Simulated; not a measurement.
**H₃NOSn: one molecule under many settings**

Aim: run H₃NOSn under a spread of inputs, and see what each costs and gives.

Program: an electronic-structure code, Gaussian basis. Level of theory: the settings change from run to run. These are calculated values, not measurements.

**1. The molecule**

The geometry comes from an earlier relaxation with PBE0-D4 in a triple-zeta def2 set; it is a stationary point. Sn takes a core potential in def2 sets; no spin-orbit term is included.

6 atoms, charge 0, spin multiplicity 1.

Atoms are counted from 1 here; the program's logs count them from 0.

Bond lengths: N1–Sn2 2.022 Å, N1–H4 1.009 Å, N1–H5 1.009 Å, Sn2–O3 1.984 Å, O3–H6 0.960 Å. Angles: Sn2–N1–H4 123.1°, Sn2–N1–H5 126.2°, H4–N1–H5 110.7°, N1–Sn2–O3 96.6°, Sn2–O3–H6 116.5°.

**2. B2GP-PLYP/def2-TZVPD**

Set apart from the defaults: the search for lower states set to full.

Input file in.yaml:

```yaml
crystal:
  periodic: [false, false, false]
  atoms:
    - {symbol: N, position_ang: [-0.651972, 0.039347, -0.837723]}
    - {symbol: Sn, position_ang: [0.664292, -1.311697, -0.110003]}
    - {symbol: O, position_ang: [1.247229, -0.240758, 1.454626]}
    - {symbol: H, position_ang: [-1.195893, -0.116652, -1.672630]}
    - {symbol: H, position_ang: [-0.862268, 0.942484, -0.438785]}
    - {symbol: H, position_ang: [0.840712, 0.623175, 1.558416]}
basis:
  gaussian: {orbitals: def2-TZVPD}
hamiltonian: {xc: {name: B2GP-PLYP}}
scf: {lower_state_search: full}
output: {forces: true}
```

Started as:

```bash
dft run in.yaml --threads 4 --pin off --events-out ev --progress --plain --max-ram 10444MiB
```

Output:

```text
Functional definition: B2GP-PLYP
  name "B2GP-PLYP"
  cite "Karton, Tarnopolsky, Lamère, Schatz & Martin, J. Phys. Chem. A 112, 12868 (2008) doi:10.1021/jp801805p"
  cite "Becke, Phys. Rev. A 38, 3098 (1988) doi:10.1103/PhysRevA.38.3098"
  cite "Lee, Yang & Parr, Phys. Rev. B 37, 785 (1988) doi:10.1103/PhysRevB.37.785"
  parameter a = 0.65
  parameter c = 0.36
  exchange = (1 - a)*b88_x + a*exact_x
  correlation = (1 - c)*lyp_c + c*(mp2_os + mp2_ss)
1230 factors; integrals over basis functions are off by at most 1.1e-3 eV
mean field evaluation 1: about -9392.6662 eV, gradient 6.8e1 eV
mean field evaluation 2: about -9392.7025 eV, gradient 6.8e1 eV
mean field evaluation 4: about -9401.2809 eV, gradient 4.8e0 eV
mean field evaluation 8: about -9401.3434 eV, gradient 8.4e-1 eV
mean field evaluation 16: about -9401.3451 eV, gradient 2.2e-4 eV
mean field -9401.34505804 eV, -345.4930584224 hartree, gradient 5.3e-6 eV, S^2 0.000000; 0 other end points of the search recorded, 0 dependent functions left out
6 core orbitals not correlated: weight in the atoms' cores, before any rotation towards them, 1.000 or more for the frozen orbitals, at most 0.000 for the correlated occupied ones
reference -9401.34517303 eV, -345.4930626482 hartree; 14, 14 occupied and 140, 140 virtual orbitals, 1230 factors
second order -24.14590011 eV of doubles, -0.00000000 eV of singles
the calculation of the forces begins
Total energy: -9410.03769707 eV, -345.8125070147 hartree
Atom 0 at    -0.651972     0.039347    -0.837723 Å, force    -0.020362     0.014236    -0.016487 eV/Å
Atom 1 at     0.664292    -1.311697    -0.110003 Å, force     0.000513    -0.083118    -0.061753 eV/Å
Atom 2 at     1.247229    -0.240758     1.454626 Å, force     0.062286    -0.045237     0.048669 eV/Å
Atom 3 at    -1.195893    -0.116652    -1.672630 Å, force    -0.008796     0.003314    -0.007787 eV/Å
Atom 4 at    -0.862268     0.942484    -0.438785 Å, force     0.000118     0.002727     0.000878 eV/Å
Atom 5 at     0.840712     0.623175     1.558416 Å, force    -0.033759     0.108078     0.036480 eV/Å
Dipole moment:    -0.289974     0.061609    -0.336694 e Å
```

Run time: 5.5 s. Hardware: 4 threads of Arm Neoverse V2, shared host; peak memory 0.55 GiB.

Largest force 0.119 eV/Å, dipole 2.15 D.

**3. revPBE/def2-TZVPD**

Set apart from the defaults: charge +1, multiplicity 2, atoms shaken by 0.15 Å, D4 dispersion, the search for lower states set to light.

Input file in.yaml:

```yaml
crystal:
  periodic: [false, false, false]
  atoms:
    - {symbol: N, position_ang: [-0.819867, -0.097092, -1.000757]}
    - {symbol: Sn, position_ang: [0.746781, -1.313025, -0.120668]}
    - {symbol: O, position_ang: [1.150288, -0.255481, 1.693869]}
    - {symbol: H, position_ang: [-1.096436, -0.226378, -1.404997]}
    - {symbol: H, position_ang: [-0.919317, 0.965810, -0.553705]}
    - {symbol: H, position_ang: [0.763898, 0.675673, 1.406889]}
basis:
  gaussian: {orbitals: def2-TZVPD}
total_charge: 1
magnetization: {spin_polarized: true, initial_magnetization: 1}
hamiltonian: {xc: {name: revPBE}, dispersion: d4}
scf: {lower_state_search: light}
output: {forces: true}
```

The command is unchanged.

Output:

```text
Functional definition: revPBE
  name "revPBE"
  cite "Zhang & Yang, Phys. Rev. Lett. 80, 890 (1998) doi:10.1103/PhysRevLett.80.890"
  cite "Perdew, Burke & Ernzerhof, Phys. Rev. Lett. 77, 3865 (1996) doi:10.1103/PhysRevLett.77.3865"
  parameter kappa = 1.245
  parameter beta = 0.06672455060314922
  exchange = pbe_x(kappa = kappa, mu = beta*pi^2/3)
  correlation = pbe_c(beta = beta)
920 factors; their error is unknown
mean field evaluation 1: about -9334.1081 eV, gradient 1.2e2 eV
mean field evaluation 2: about -9044.0212 eV, gradient 2.1e2 eV
mean field evaluation 4: about -9346.3851 eV, gradient 9.4e1 eV
mean field evaluation 8: about -9388.4157 eV, gradient 7.4e0 eV
mean field evaluation 16: about -9388.7426 eV, gradient 1.5e-2 eV
mean field evaluation 32: about -9388.7291 eV, gradient 1.0e-4 eV
mean field -9388.72909811 eV, -345.0294304465 hartree, gradient 1.1e-5 eV, S^2 0.761240; 4 other end points of the search recorded, 0 dependent functions left out
the calculation of the forces begins
reference -9388.72916028 eV, -345.0294327310 hartree; 20, 19 occupied and 140, 141 virtual orbitals, 920 factors
Total energy: -9388.98952643 eV, -345.0390010107 hartree
Atom 0 at    -0.819867    -0.097092    -1.000757 Å, force    88.836106    44.368008   132.158441 eV/Å
Atom 1 at     0.746781    -1.313025    -0.120668 Å, force     0.507913    -0.053115     0.758722 eV/Å
Atom 2 at     1.150288    -0.255481     1.693869 Å, force    -1.324240     1.651121    -2.247614 eV/Å
Atom 3 at    -1.096436    -0.226378    -1.404997 Å, force   -88.945097   -40.660828  -129.737025 eV/Å
Atom 4 at    -0.919317     0.965810    -0.553705 Å, force     0.103950    -3.459818    -2.194036 eV/Å
Atom 5 at     0.763898     0.675673     1.406889 Å, force     0.821368    -1.845367     1.261512 eV/Å
Dipole moment:    -0.436958     0.383065    -0.503930 e Å
```

Run time: 3.7 s. Hardware: 4 threads of Arm Neoverse V2, shared host.

Largest force 165.306 eV/Å, ⟨S²⟩ 0.761.

**4. wB97/def2-TZVPD**

This run has atoms shaken by 0.08 Å.

Input file in.yaml:

```yaml
crystal:
  periodic: [false, false, false]
  atoms:
    - {symbol: N, position_ang: [-0.597335, 0.097205, -0.845584]}
    - {symbol: Sn, position_ang: [0.661127, -1.271402, -0.072800]}
    - {symbol: O, position_ang: [1.183572, -0.227621, 1.537613]}
    - {symbol: H, position_ang: [-1.103615, -0.176407, -1.666674]}
    - {symbol: H, position_ang: [-0.888886, 1.001062, -0.276358]}
    - {symbol: H, position_ang: [0.861221, 0.585983, 1.532933]}
basis:
  gaussian: {orbitals: def2-TZVPD}
hamiltonian: {xc: {name: wB97}}
output: {forces: true}
```

Same command.

Output:

```text
Functional definition: wB97
  name "wB97"
  cite "Chai & Head-Gordon, J. Chem. Phys. 128, 084106 (2008) doi:10.1063/1.2834918"
  cite "Becke, J. Chem. Phys. 107, 8554 (1997) doi:10.1063/1.475007"
  parameter omega = 0.4/bohr
  parameter cx1 = 1.13116
  parameter cx2 = -2.74915
  parameter cx3 = 12.0900
  parameter cx4 = -5.71642
  parameter css1 = -2.55352
  parameter css2 = 11.8926
  parameter css3 = -26.9452
  parameter css4 = 17.0927
  parameter cos1 = 3.99051
  parameter cos2 = -17.0066
  parameter cos3 = 1.07292
  parameter cos4 = 8.88211
  # The coefficients of nought are those of the uniform gas.
  exchange = spin_sum(e_x_unif_sr(omega)*poly(b97_u_x, 1, cx1, cx2, cx3, cx4)) + exact_x_lr(omega)
  correlation = spin_sum(e_c_pw_same_spin*poly(b97_u_same, 1, css1, css2, css3, css4))
      + integral(e_c_pw_opposite_spin*poly(b97_u_opposite, 1, cos1, cos2, cos3, cos4))
920 factors; their error is unknown
405 factors; integrals over basis functions are off by at most 3.7e-5 eV
mean field evaluation 1: about -9410.2431 eV, gradient 7.4e1 eV
mean field evaluation 2: about -9404.3021 eV, gradient 9.4e1 eV
mean field evaluation 4: about -9420.0977 eV, gradient 4.4e0 eV
mean field evaluation 8: about -9420.1324 eV, gradient 6.4e-2 eV
mean field evaluation 16: about -9420.1199 eV, gradient 4.5e-5 eV
mean field -9420.11987859 eV, -346.1830203516 hartree, gradient 4.5e-5 eV, S^2 0.000000; 0 other end points of the search recorded, 0 dependent functions left out
the calculation of the forces begins
reference -9420.11986572 eV, -346.1830198785 hartree; 20, 20 occupied and 140, 140 virtual orbitals, 920 factors
Total energy: -9420.11986572 eV, -346.1830198785 hartree
Atom 0 at    -0.597335     0.097205    -0.845584 Å, force    -0.013575     2.177879     2.332392 eV/Å
Atom 1 at     0.661127    -1.271402    -0.072800 Å, force     0.193658    -0.289379     0.055169 eV/Å
Atom 2 at     1.183572    -0.227621     1.537613 Å, force     2.131174    -5.636310    -0.210888 eV/Å
Atom 3 at    -1.103615    -0.176407    -1.666674 Å, force    -0.570317     0.642541    -0.136277 eV/Å
Atom 4 at    -0.888886     1.001062    -0.276358 Å, force     0.449140    -2.703979    -2.260802 eV/Å
Atom 5 at     0.861221     0.585983     1.532933 Å, force    -2.190080     5.809248     0.220407 eV/Å
Dipole moment:    -0.302750     0.050156    -0.342338 e Å
```

It took 3 s on 4 threads of Arm Neoverse V2, shared host; peak memory 0.27 GiB.

Largest force 6.212 eV/Å, dipole 2.21 D.

**5. RPBE/def2-TZVPP**

Set apart from the defaults: atoms shaken by 0.03 Å.

Input file in.yaml:

```yaml
crystal:
  periodic: [false, false, false]
  atoms:
    - {symbol: N, position_ang: [-0.626958, 0.018792, -0.868680]}
    - {symbol: Sn, position_ang: [0.735053, -1.249471, -0.120838]}
    - {symbol: O, position_ang: [1.266081, -0.224040, 1.473956]}
    - {symbol: H, position_ang: [-1.183147, -0.135244, -1.709390]}
    - {symbol: H, position_ang: [-0.817790, 0.902946, -0.410453]}
    - {symbol: H, position_ang: [0.831905, 0.622322, 1.514330]}
basis:
  gaussian: {orbitals: def2-TZVPP}
hamiltonian: {xc: {name: RPBE}}
output: {forces: true}
```

The command is unchanged.

Output:

```text
Functional definition: RPBE
  name "RPBE"
  cite "Hammer, Hansen & Nørskov, Phys. Rev. B 59, 7413 (1999) doi:10.1103/PhysRevB.59.7413"
  cite "Perdew, Burke & Ernzerhof, Phys. Rev. Lett. 77, 3865 (1996) doi:10.1103/PhysRevLett.77.3865"
  parameter kappa = 0.804
  parameter beta = 0.06672455060314922
  exchange = rpbe_x(kappa = kappa, mu = beta*pi^2/3)
  correlation = pbe_c(beta = beta)
871 factors; their error is unknown
mean field evaluation 1: about -9403.5360 eV, gradient 1.0e2 eV
mean field evaluation 2: about -9251.3774 eV, gradient 2.3e2 eV
mean field evaluation 4: about -9418.4651 eV, gradient 4.2e1 eV
mean field evaluation 8: about -9421.8470 eV, gradient 1.7e-1 eV
mean field evaluation 16: about -9421.8452 eV, gradient 3.1e-3 eV
mean field -9421.84518583 eV, -346.2464242234 hartree, gradient 4.3e-5 eV, S^2 0.000000; 0 other end points of the search recorded, 0 dependent functions left out
the calculation of the forces begins
reference -9421.84522371 eV, -346.2464256152 hartree; 20, 20 occupied and 134, 134 virtual orbitals, 871 factors
Total energy: -9421.84522371 eV, -346.2464256152 hartree
Atom 0 at    -0.626958     0.018792    -0.868680 Å, force    -0.428309     0.406014    -0.241287 eV/Å
Atom 1 at     0.735053    -1.249471    -0.120838 Å, force     0.469942    -1.623004    -0.687583 eV/Å
Atom 2 at     1.266081    -0.224040     1.473956 Å, force     0.601730    -0.145402     0.699889 eV/Å
Atom 3 at    -1.183147    -0.135244    -1.709390 Å, force     0.041197     0.177453     0.166873 eV/Å
Atom 4 at    -0.817790     0.902946    -0.410453 Å, force    -0.302215     0.236773    -0.176159 eV/Å
Atom 5 at     0.831905     0.622322     1.514330 Å, force    -0.382347     0.948166     0.238267 eV/Å
Dipole moment:    -0.309968     0.165812    -0.307116 e Å
```

Run time: 0.95 s. Hardware: 4 threads of Arm Neoverse V2, shared host.

Largest force 1.824 eV/Å, dipole 2.24 D.

(Continued in part 2 of 2.)
